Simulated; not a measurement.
# SiGe2: what a guessed cell relaxes into, part 3 of 3

Aim: relax a trial structure of SiGe2 and see where it ends.

DFT PBE, scalar-relativistic, plane waves, PAW.

## Step 4: Changed: structure, spin_polarized true

input.yaml reads:

```yaml
crystal:
  lattice:
    - [2.9639756319, 0.0, 0.0]
    - [-1.481987816, 2.5668781934, 0.0]
    - [0.0, 0.0, 14.125126215]
  atoms:
    - { symbol: Si, position: [0.6666666667, 0.3333333333, 0.25], spin: 0.2 }
    - { symbol: Si, position: [0.3333333333, 0.6666666667, 0.75], spin: 0.2 }
    - { symbol: Ge, position: [0.6666666667, 0.3333333333, 0.9080932982], spin: 0.2 }
    - { symbol: Ge, position: [0.6666666667, 0.3333333333, 0.5919067018], spin: 0.2 }
    - { symbol: Ge, position: [0.3333333333, 0.6666666667, 0.0919067018], spin: 0.2 }
    - { symbol: Ge, position: [0.3333333333, 0.6666666667, 0.4080932982], spin: 0.2 }
basis:
  ecutwfc: 420
kpoints:
  mp_grid: { grid: [12, 12, 4] }
hamiltonian:
  xc: pbe
scf:
  occupations: { method: gaussian, width: 0.1 }
output:
  forces: true
  eigenvalues: true
  stress: true
magnetization:
  spin_polarized: true
```

Run with:

```
$ dft run input.yaml --threads 1 --pin off --max-ram 2560MiB --backend cpu --events-out ev --progress --plain --runs-dir out
```

The program printed, cut to the lines that bear on the results:

```text
Warning: RAYON_NUM_THREADS=1 ignored (pool sized by the plan → 1); use --threads N
[...]
Pseudopotentials: kind: paw
Pseudopotential: Si, paw, valence charge 4, recommended cutoff 420 eV (normal), Si.paw
Pseudopotential: Ge, paw, valence charge 14, recommended cutoff 420 eV (normal), Ge.paw
Functional definition: PBE
[...]
Crystal: 6 atoms, lattice volume = 107.466 Å³
Basis set: ecut = 420 eV, 2027 PW (Γ), exchange–correlation on 40×40×192 points (8 copies of the dense FFT grid, shifted against one another)
[...]
WARN: the starting moments were not kept: the SCF closed with an absolute magnetisation of 3.5e-6 μB, where they sum to 1.2 μB in size (6 sites). That is at most 0.1 of that sum. Measured as dr2_m measures the in/out step, that magnetisation stands 4.9e-13 eV from none, at or under the [...]
Fermi energy:    10.621768 eV
[...]
--- Forces (eV/Å), atoms counted from 1 ---
  atom   1  Si    -0.00000000    -0.00000000     0.00000000
  atom   2  Si     0.00000000     0.00000000     0.00000000
  atom   3  Ge    -0.00000000    -0.00000000     0.00036702
  atom   4  Ge    -0.00000000    -0.00000000    -0.00036702
  atom   5  Ge     0.00000000     0.00000000    -0.00036702
  atom   6  Ge     0.00000000     0.00000000     0.00036702
[...]
--- Stress (GPa, compression-positive) ---
        0.012188       0.000000       0.000000
        0.000000       0.012188       0.000000
        0.000000       0.000000       0.001581
  P = ⅓ Tr σ = 0.0087 GPa (0.087 kbar)
--- Band table (eV; the first three rows and the last of 114) ---
[...]
```

Wall time 82 s (1 thread of AMD EPYC, shared host); peak memory 0.66 GiB.

| run | ending | energy change | pressure (GPa) | gap (eV) | force (eV/Å) | cycles | time |
| --- | --- | --- | --- | --- | --- | --- | --- |
| step 3 | converged | 0 | 0.0 | 0.00 | 0.00 | - | 5.1 min |
| variant | converged | 0.0 meV/atom | 0.0 | 0.00 | 0.00 | 14 | 82 s |


## Step 5: What came out

This closing draws on all 3 parts.

| quantity | value |
| --- | --- |
| symmetry at the end (tolerance 0.05 Å) | space group P6_3/mmc (No. 194) |
| conventional cell | a = 2.964 Å, b = 2.964 Å, c = 14.125 Å, α = 90.00°, β = 90.00°, γ = 120.00° |
| volume | 17.91 Å³/atom |
| energy over the elements | +0.43 eV/atom |
| gap on the mesh | none (metal) |

In words: The space group P6_3/mmc (No. 194) is kept, at nearly the size of the first guess. The formation energy is positive, so the separate elements lie lower. No finished test with a distortion of lower symmetry is shown, so the end may be a saddle point.
